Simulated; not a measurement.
# KHF2: ab initio molecular dynamics

This session takes KHF2 and sets out to run short molecular dynamics at set temperatures.

Computed with an electronic-structure code (DFT PBE, scalar-relativistic, plane waves, PAW, unless a step's input says otherwise).

## (1) The starting structure

The structure is tetragonal, space group I4/mcm (No. 140). Conventional cell: a = 5.670 Å, b = 5.670 Å, c = 6.810 Å, α = 90.00°, β = 90.00°, γ = 90.00°. K (site symmetry 422) has 8 F at 2.77 Å as nearest neighbours. H (site symmetry mmm) has 2 F at 1.13 Å as nearest neighbours. F (site symmetry m2m) has 1 H at 1.13 Å as nearest neighbours.

Structure file:

```cif
data_structure
_symmetry_space_group_name_H-M 'P 1'
_symmetry_Int_Tables_number 1
_cell_length_a 5.6700
_cell_length_b 5.6700
_cell_length_c 6.8100
_cell_angle_alpha 90.000
_cell_angle_beta 90.000
_cell_angle_gamma 90.000
_cell_volume 218.93
loop_
_atom_site_label
_atom_site_type_symbol
_atom_site_fract_x
_atom_site_fract_y
_atom_site_fract_z
_atom_site_occupancy
K1 K 0.00000 0.00000 0.25000 1
K2 K 0.50000 0.50000 0.75000 1
K3 K 0.00000 0.00000 0.75000 1
K4 K 0.50000 0.50000 0.25000 1
H1 H 0.00000 0.50000 0.00000 1
H2 H 0.50000 0.00000 0.50000 1
H3 H 0.50000 0.00000 0.00000 1
H4 H 0.00000 0.50000 0.50000 1
F1 F 0.14080 0.64080 0.00000 1
F2 F 0.64080 0.14080 0.50000 1
F3 F 0.35920 0.14080 0.00000 1
F4 F 0.85920 0.64080 0.50000 1
F5 F 0.35920 0.85920 0.50000 1
F6 F 0.85920 0.35920 0.00000 1
F7 F 0.14080 0.35920 0.50000 1
F8 F 0.64080 0.85920 0.00000 1
```

No relaxation comes first: the listed cell is the starting point.

## (2) Reference: the perfect supercell

Contents of input.yaml:

```yaml
crystal:
  lattice:
    - [5.67, 0.0, 0.0]
    - [0.0, 5.67, 0.0]
    - [0.0, 0.0, 6.81]
  atoms:
    - { symbol: K, position: [0.0, 0.0, 0.25] }
    - { symbol: K, position: [0.5, 0.5, 0.75] }
    - { symbol: K, position: [0.0, 0.0, 0.75] }
    - { symbol: K, position: [0.5, 0.5, 0.25] }
    - { symbol: H, position: [0.0, 0.5, 0.0] }
    - { symbol: H, position: [0.5, 0.0, 0.5] }
    - { symbol: H, position: [0.5, 0.0, 0.0] }
    - { symbol: H, position: [0.0, 0.5, 0.5] }
    - { symbol: F, position: [0.1408, 0.6408, 0.0] }
    - { symbol: F, position: [0.6408, 0.1408, 0.5] }
    - { symbol: F, position: [0.3592, 0.1408, 0.0] }
    - { symbol: F, position: [0.8592, 0.6408, 0.5] }
    - { symbol: F, position: [0.3592, 0.8592, 0.5] }
    - { symbol: F, position: [0.8592, 0.3592, 0.0] }
    - { symbol: F, position: [0.1408, 0.3592, 0.5] }
    - { symbol: F, position: [0.6408, 0.8592, 0.0] }
  symmetry: { detect: false }
basis:
  ecutwfc: 420
kpoints:
  mp_grid: { grid: [2, 2, 2], shift: [0.5, 0.5, 0.5] }
hamiltonian:
  xc: pbe
scf:
  occupations: { method: gaussian, width: 0.1 }
output:
  forces: true
  stress: true
  eigenvalues: true
```

The run is started by

```console
$ dft run input.yaml --threads 4 --pin off --max-ram 5120MiB --backend cpu --events-out ev --progress --plain --runs-dir out
```

Output (excerpt; [...] marks lines left out):

```text
Warning: RAYON_NUM_THREADS=4 ignored (pool sized by the plan → 4); use --threads N
[...]
Pseudopotentials: kind: paw
Pseudopotential: K, paw, valence charge 9, recommended cutoff 420 eV (normal), K.paw
Pseudopotential: H, paw, valence charge 1, recommended cutoff 420 eV (normal), H.paw
Pseudopotential: F, paw, valence charge 7, recommended cutoff 420 eV (normal), F.paw
Functional definition: PBE
[...]
Crystal: 16 atoms, lattice volume = 218.934 Å³
Basis set: ecut = 420 eV, 4283 PW (Γ), exchange–correlation on 80×80×96 points (8 copies of the dense FFT grid, shifted against one another)
Bands: 64, of which v1, the nominal top of the filled ones, is band 48 counted from 1 (47 counted from 0)
Symmetry: 1 space group operations
k-points: 4 of 8 (time reversal used)
[...]
SCF iter   1: F=—  HF=-12695.750192 eV  |F-HF|=—  |Δ(HF+E_count)|=         —  Δρ=1.45e-3  dr2=2.44e-3  ethr=1.77e-3  ⟨swp⟩=10.0  Hψ=1330  notcnv=0  defer=8
[...]
SCF iter   6: F=-12695.753407 eV  HF=-12695.753407 eV  |F-HF|=6.37e-9  |Δ(HF+E_count)|=   2.68e-7  Δρ=5.48e-6  dr2=3.95e-8  ethr=1.04e-10  ⟨swp⟩=8.0  Hψ=1038  notcnv=0
[...]
SCF converged after 6 iterations
Free energy (F): -12695.753407 eV
[...]
E sigma→0 (E₀):  -12695.753407 eV
Fermi energy:    4.018167 eV
[...]
--- Forces (eV/Å), atoms counted from 1 ---
  atom   1  K      0.00000553    -0.00001912    -0.00000421
  atom   2  K      0.00000049     0.00001819     0.00000079
  atom   3  K      0.00000876    -0.00002003    -0.00000180
  atom   4  K     -0.00001056     0.00000601     0.00000088
  atom   5  H     -0.00005957    -0.00005980    -0.00000038
  atom   6  H      0.00003938     0.00003974    -0.00000096
  atom   7  H     -0.00000425     0.00000826     0.00000101
  atom   8  H      0.00002322    -0.00002584     0.00000065
[...]
--- Stress (GPa, compression-positive) ---
        2.828436       0.000048       0.000005
        0.000048       2.828431       0.000003
        0.000005       0.000003       1.099911
  P = ⅓ Tr σ = 2.2523 GPa (22.523 kbar)
--- Band table (eV) ---
[...]
```

It took 2.5 s on 4 threads of an Arm CPU, shared host; peak memory 0.51 GiB.

## (3) A trajectory at 3000 K

92 steps of 0.5 fs with a Langevin thermostat, velocities drawn for 3000 K, at 1.12 times the reference volume.

input.yaml: that of step 2 with these lines changed.

```diff
@@ -2,5 +2,5 @@
   lattice:
-    - [5.67, 0.0, 0.0]
-    - [0.0, 5.67, 0.0]
-    - [0.0, 0.0, 6.81]
+    - [5.8882883115, 0.0, 0.0]
+    - [0.0, 5.8882883115, 0.0]
+    - [0.0, 0.0, 7.0721769667]
   atoms:
@@ -22,3 +22,2 @@
     - { symbol: F, position: [0.6408, 0.8592, 0.0] }
-  symmetry: { detect: false }
 basis:
@@ -30,3 +29,5 @@
 scf:
-  occupations: { method: gaussian, width: 0.1 }
+  occupations: { method: fermi_dirac, width: 0.2585 }
+  lower_state_search: "off"
+  convergence: { dr2_threshold: 1.0e-07 }
 output:
@@ -34,2 +35,9 @@
   stress: true
-  eigenvalues: true
+md:
+  timestep: 0.5
+  n_steps: 92
+  ensemble: nvt_langevin
+  temperature: 3000.0
+  friction: 0.02
+  initial_velocities: maxwell_boltzmann
+  seed: 88086
```

The run is started by

```console
$ dft run input.yaml --threads 4 --pin off --max-ram 5120MiB --backend cpu --events-out ev --progress --plain --runs-dir out
```

Output (excerpt; [...] marks lines left out):

```text
Warning: md: disabling space-group detection — thermal motion breaks the input geometry's symmetry, so no spatial operation reduces the k-mesh or symmetrises the density; time reversal is kept, so that k and −k are solved as one point where they differ and the mesh holds both, and exact [...]
Warning: output.stress: scf.convergence.dr2_threshold = 1e-7 eV (the SCF's general default) is looser than the 1.6e-9 eV advised for a printed stress (1e-10 eV for each atom of the cell: 16). What an SCF threshold leaves in a stress goes as its square root, and in the free energy as the [...]
Warning: RAYON_NUM_THREADS=4 ignored (pool sized by the plan → 4); use --threads N
band count auto-derived: 68 (N_el = 96.0; filled up to band 48; 64 by the electrons, moments and atoms)
[...]
[... 5 set-up lines as earlier in the session ...]
[...]
Crystal: 16 atoms, lattice volume = 245.206 Å³
[...]
Bands: 68, of which v1, the nominal top of the filled ones, is band 48 counted from 1 (47 counted from 0)
[... 1 set-up line as earlier in the session ...]
k-points: 4 of 8 (time reversal used)
[...]
SCF iter   1: F=—  HF=-12695.710504 eV  |F-HF|=—  |Δ(HF+E_count)|=         —  Δρ=1.02e-3  dr2=8.12e-4  ethr=1.77e-3  ⟨swp⟩=13.2  Hψ=1588  notcnv=0
[...]
md step     0: t =     0.00 fs  T =  2812.5 K  F+E_penalty+E_count = -12695.71254157 eV  E_kin = 5.816700 eV  P_inst = 0.2834 GPa  (6 SCF iters)
[...]
md step     5: t =     2.50 fs  T =  2431.6 K  F+E_penalty+E_count = -12695.36817933 eV  E_kin = 5.028939 eV  P_inst = 0.3518 GPa  (5 SCF iters)
[...]
md step    10: t =     5.00 fs  T =  2733.4 K  F+E_penalty+E_count = -12694.86336054 eV  E_kin = 5.653190 eV  P_inst = 1.1713 GPa  (7 SCF iters)
[...]
md step    15: t =     7.50 fs  T =  2970.3 K  F+E_penalty+E_count = -12694.93739470 eV  E_kin = 6.142966 eV  P_inst = 1.6351 GPa  (5 SCF iters)
[...]
md step    20: t =    10.00 fs  T =  3019.2 K  F+E_penalty+E_count = -12695.01537640 eV  E_kin = 6.244251 eV  P_inst = 2.3178 GPa  (7 SCF iters)
md step    21: t =    10.50 fs  T =  3192.2 K  F+E_penalty+E_count = -12694.96154491 eV  E_kin = 6.601888 eV  P_inst = 2.7506 GPa  (6 SCF iters)
md step    22: t =    11.00 fs  T =  3166.7 K  F+E_penalty+E_count = -12694.86446780 eV  E_kin = 6.549184 eV  P_inst = 3.0498 GPa  (6 SCF iters)
```

## (4) More of the same log: Langevin dynamics at 3000 K, volume x 1.12

The log, continued (excerpt; [...] marks lines left out):

```text
md step    23: t =    11.50 fs  T =  3061.0 K  F+E_penalty+E_count = -12694.72267267 eV  E_kin = 6.330695 eV  P_inst = 3.2771 GPa  (6 SCF iters)
[...]
md step    40: t =    20.00 fs  T =  2246.4 K  F+E_penalty+E_count = -12693.21033660 eV  E_kin = 4.645920 eV  P_inst = 3.4671 GPa  (8 SCF iters)
[...]
md step    57: t =    28.50 fs  T =  2244.8 K  F+E_penalty+E_count = -12692.81639226 eV  E_kin = 4.642644 eV  P_inst = 3.9151 GPa  (6 SCF iters)
[...]
md step    74: t =    37.00 fs  T =  2181.2 K  F+E_penalty+E_count = -12691.65983592 eV  E_kin = 4.511162 eV  P_inst = 5.9374 GPa  (6 SCF iters)
[...]
md step    91: t =    45.50 fs  T =  1875.7 K  F+E_penalty+E_count = -12691.33541540 eV  E_kin = 3.879205 eV  P_inst = 6.3949 GPa  (6 SCF iters)
[...]
md step    92: t =    46.00 fs  T =  1720.5 K  F+E_penalty+E_count = -12691.19889428 eV  E_kin = 3.558234 eV  P_inst = 6.5314 GPa  (8 SCF iters)
SCF converged after 8 iterations
Free energy (F): -12691.198894 eV
[...]
E sigma→0 (E₀):  -12691.198702 eV
Entropy (-TS):   -0.000384 eV (-0.024 meV/atom)
Fermi energy:    3.680495 eV
[...]
--- Forces (eV/Å), atoms counted from 1 ---
  atom   1  K      1.32779986    -2.42255681     1.25097099
  atom   2  K      0.50299008     0.23747036    -0.77756051
  atom   3  K     -0.05107850    -0.26589054    -0.97252201
  atom   4  K      0.82402621    -0.08062274     0.76007678
  atom   5  H     -3.82161617    -6.26949875     1.18584871
  atom   6  H      0.08849995     0.70564080     0.66851926
  atom   7  H      0.58057569     0.87718171    -0.10789318
  atom   8  H     -0.21990226     0.71605496     0.88522398
[...]
--- Stress (GPa, compression-positive) ---
        4.851408       1.716077      -2.252580
        1.716078       6.494938      -2.530146
       -2.252582      -2.530148       3.597947
  P = ⅓ Tr σ = 4.9814 GPa (49.814 kbar)
--- MD trajectory: 92 steps, t = 0.0 → 46.0 fs ---
  final state: T = 1720.5 K   F+E_penalty+E_count = -12691.19889428 eV   E_kin = 3.558234 eV
```

It took 3.9 min on 4 threads of an Arm CPU, shared host; peak memory 0.61 GiB.

## (5) The trajectory in numbers

One row in 5; energies are changes from the first frame, and the pressure holds the kinetic part:

```tsv
time (fs)	T (K)	potential (meV/atom)	pressure (GPa)
0.0	2812	0.0	0.3
2.5	2432	21.5	0.4
5.0	2733	53.1	1.2
7.5	2970	48.4	1.6
10.0	3019	43.6	2.3
12.5	2517	82.2	3.3
15.0	2402	106.0	2.8
17.5	2158	122.9	1.8
20.0	2246	156.4	3.5
22.5	2026	189.1	4.2
25.0	2421	177.1	3.1
27.5	2200	174.5	3.2
30.0	2173	189.9	4.7
32.5	2203	198.4	4.4
35.0	2358	225.8	4.4
37.5	1962	271.7	6.4
40.0	2089	261.8	6.4
42.5	2061	270.8	5.5
45.0	1954	263.7	6.1
```

Positions and forces at chosen times:

```xyz
16
Lattice="5.888 0.000 0.000 0.000 5.888 0.000 0.000 0.000 7.072" Properties=species:S:1:pos:R:3:forces:R:3 pbc="T T T" time_fs=30.5 T_K=2029
K    -0.013    0.215    1.624   -0.113   -1.146    1.423
K     2.916    2.715    5.486    0.378    0.423   -0.925
K     0.075    0.089    5.505   -0.271   -0.209   -0.644
K     2.717    2.949    1.482    0.551    0.266    1.054
H     0.124    3.081    0.244   -1.809   -2.068    0.345
H     3.444    0.229    3.395   -0.468   -1.065   -0.528
H     2.996    0.203    0.048    0.116   -1.182    0.529
H    -0.120    3.266    3.660   -2.330    1.156    0.014
F     0.717    3.692   -0.214    1.921    2.050   -0.808
F     4.018    1.055    2.968    0.508    1.682    0.396
F     1.853    0.627    0.245    1.871    0.327   -0.952
F     4.579    3.948    3.773    2.355   -1.297    0.674
F     2.847    5.171    3.519   -2.716    0.535    0.501
F     5.218    2.020    0.424   -0.691    1.090   -0.645
F     0.688    2.788    3.360    2.027   -1.209   -0.159
F     3.955    5.409   -0.003   -1.329    0.646   -0.277
16
Lattice="5.888 0.000 0.000 0.000 5.888 0.000 0.000 0.000 7.072" Properties=species:S:1:pos:R:3:forces:R:3 pbc="T T T" time_fs=46.0 T_K=1720
K    -0.027    0.230    1.559    1.328   -2.423    1.251
K     2.886    2.503    5.454    0.503    0.237   -0.778
K    -0.040    0.212    5.542   -0.051   -0.266   -0.973
K     2.604    2.955    1.489    0.824   -0.081    0.760
H     0.389    2.979   -0.129   -3.822   -6.269    1.186
H     3.502    0.078    2.922    0.088    0.706    0.669
H     2.936   -0.151   -0.001    0.581    0.877   -0.108
H    -0.285    3.293    3.340   -0.220    0.716    0.885
F     0.703    3.781   -0.174    3.328    6.366   -0.982
F     4.149    1.012    2.638   -0.627    1.595    0.435
F     1.818    0.623    0.169    1.392   -0.175   -0.817
F     4.655    3.960    3.971    1.127   -1.237   -0.214
F     2.882    5.425    3.556   -2.498   -1.059    0.591
F     5.193    1.976    0.545   -0.375    2.056   -2.341
F     0.691    2.957    3.072   -0.002   -0.390    0.107
F     3.939    5.455   -0.196   -1.576   -0.652    0.327
```

Pair distribution functions g(r) over the second half, up to half the cell's height:

```tsv
r (Å)	F-H	F-F	F-K	H-H
1.05	8.6	0.0	0.0	0.0
1.15	8.3	0.0	0.0	0.0
1.25	6.3	0.0	0.0	0.0
1.35	3.8	0.0	0.0	0.0
1.45	1.4	0.0	0.0	0.0
1.55	0.6	0.0	0.0	0.0
1.65	0.0	0.0	0.0	0.0
1.75	0.0	0.0	0.0	0.0
1.85	0.0	0.0	0.0	0.0
1.95	0.0	0.0	0.0	0.0
2.05	0.0	0.0	0.0	0.0
2.15	0.0	2.0	0.7	0.0
2.25	0.0	1.1	0.6	0.0
2.35	0.1	2.3	1.4	0.0
2.45	0.3	0.5	0.8	0.0
2.55	0.3	0.1	1.5	0.0
2.65	0.3	0.1	2.7	0.7
2.75	0.8	0.1	3.7	0.4
2.85	0.8	1.3	2.0	0.4
```

## (6) The last frame on a finer mesh

Contents of input.yaml:

```yaml
crystal:
  lattice:
    - [5.8882883115, 0.0, 0.0]
    - [0.0, 5.8882883115, 0.0]
    - [0.0, 0.0, 7.0721769667]
  atoms:
    - { symbol: K, position: [0.9953798245, 0.0390877585, 0.2204267552] }
    - { symbol: K, position: [0.4901809227, 0.4251364895, 0.7712385433] }
    - { symbol: K, position: [0.9931879909, 0.0359661651, 0.783609526] }
    - { symbol: K, position: [0.4422455346, 0.5017792176, 0.2105938586] }
    - { symbol: H, position: [0.0660283979, 0.505836634, 0.981726145] }
    - { symbol: H, position: [0.5948014474, 0.0132192148, 0.413104673] }
    - { symbol: H, position: [0.4986882447, 0.9743401349, 0.9998546593] }
    - { symbol: H, position: [0.951592431, 0.5593082291, 0.4722408706] }
    - { symbol: F, position: [0.1193619146, 0.642094974, 0.9753675413] }
    - { symbol: F, position: [0.704678922, 0.1718384109, 0.3729643896] }
    - { symbol: F, position: [0.308768814, 0.1057874215, 0.0238516939] }
    - { symbol: F, position: [0.7906320764, 0.6724965371, 0.5615602202] }
    - { symbol: F, position: [0.4894507756, 0.9213696482, 0.5027596273] }
    - { symbol: F, position: [0.8819464908, 0.3355592486, 0.0771177372] }
    - { symbol: F, position: [0.1173491588, 0.5021193441, 0.4343657299] }
    - { symbol: F, position: [0.668956025, 0.9263513841, 0.9722430182] }
basis:
  ecutwfc: 420
kpoints:
  mp_grid: { grid: [4, 4, 4] }
hamiltonian:
  xc: pbe
scf:
  occupations: { method: fermi_dirac, width: 0.2585 }
output:
  forces: true
  stress: true
  eigenvalues: true
  populations: true
```

The run is started by

```console
$ dft run input.yaml --threads 4 --pin off --max-ram 5120MiB --backend cpu --events-out ev --progress --plain --runs-dir out
```

Output (excerpt; [...] marks lines left out):

```text
Warning: RAYON_NUM_THREADS=4 ignored (pool sized by the plan → 4); use --threads N
band count auto-derived: 68 (N_el = 96.0; filled up to band 48; 64 by the electrons, moments and atoms)
[...]
[... 5 set-up lines as earlier in the session ...]
[...]
Crystal: 16 atoms, lattice volume = 245.206 Å³
Basis set: ecut = 420 eV, 4763 PW (Γ), exchange–correlation on 80×80×96 points (8 copies of the dense FFT grid, shifted against one another)
Bands: 68, of which v1, the nominal top of the filled ones, is band 48 counted from 1 (47 counted from 0)
[... 1 set-up line as earlier in the session ...]
Space group: P1 (ITA 1), of the structure as read, at distance tolerance 6.3e-5 Å
[...]
  atom   4  K      0.82414037    -0.08068014     0.76011932
  atom   5  H     -3.82186649    -6.26928885     1.18589174
  atom   6  H      0.08851156     0.70574592     0.66854978
  atom   7  H      0.58061378     0.87708506    -0.10797942
  atom   8  H     -0.21990857     0.71591482     0.88520553
[...]
--- Stress (GPa, compression-positive) ---
        4.856735       1.715344      -2.251867
        1.715344       6.496819      -2.530381
       -2.251867      -2.530381       3.598164
  P = ⅓ Tr σ = 4.9839 GPa (49.839 kbar)
--- Band table (eV; the first three rows and the last of 36) ---
[...]
--- Löwdin populations: 16 sites ---
  site symbol       q [e]
     0      K      8.1241
     1      K      8.1307
     2      K      8.1321
     3      K      8.1355
     4      H      0.5327
     5      H      0.5677
     6      H      0.5670
     7      H      0.5669
     8      F      7.4803
     9      F      7.6247
    10      F      7.6637
    11      F      7.6362
    12      F      7.5624
    13      F      7.7164
    14      F      7.5550
    15      F      7.5261
  spilling = 0.004984 (of n_electrons = 96.000000)
```

Run time: 33 s. Hardware: 4 threads of an Arm CPU, shared host; peak memory 0.83 GiB.

By site:

```tsv
atom	Löwdin electrons
K1	8.12
K2	8.13
K3	8.13
K4	8.14
H5	0.53
H6	0.57
H7	0.57
H8	0.57
F9	7.48
F10	7.62
F11	7.66
F12	7.64
F13	7.56
F14	7.72
F15	7.55
F16	7.53
```

The Löwdin counts miss 0.48 of the 96 electrons, which the atomic orbitals do not span, so they are no charges.

Against the trajectory's mesh the free energy moves by +0.0 meV/atom and the forces by up to 0.000 eV/Å.

## (7) Summary of results

| quantity | value |
| --- | --- |
| mean temperature, second half (3000 K run) | 2175 K, spread 174 K |
| mean pressure, second half (3000 K run) | 4.9 GPa |
| mean square move, first to last frame (3000 K run) | F 0.43, H 0.23, K 0.18 Å² |

What this shows: Over the second half of the 3000 K run the temperature averages 2175 K, with a standard deviation of 174 K. The coarse mesh of the trajectory leaves force errors of up to 0.00 eV/Å. The trajectories are far too short for converged averages.
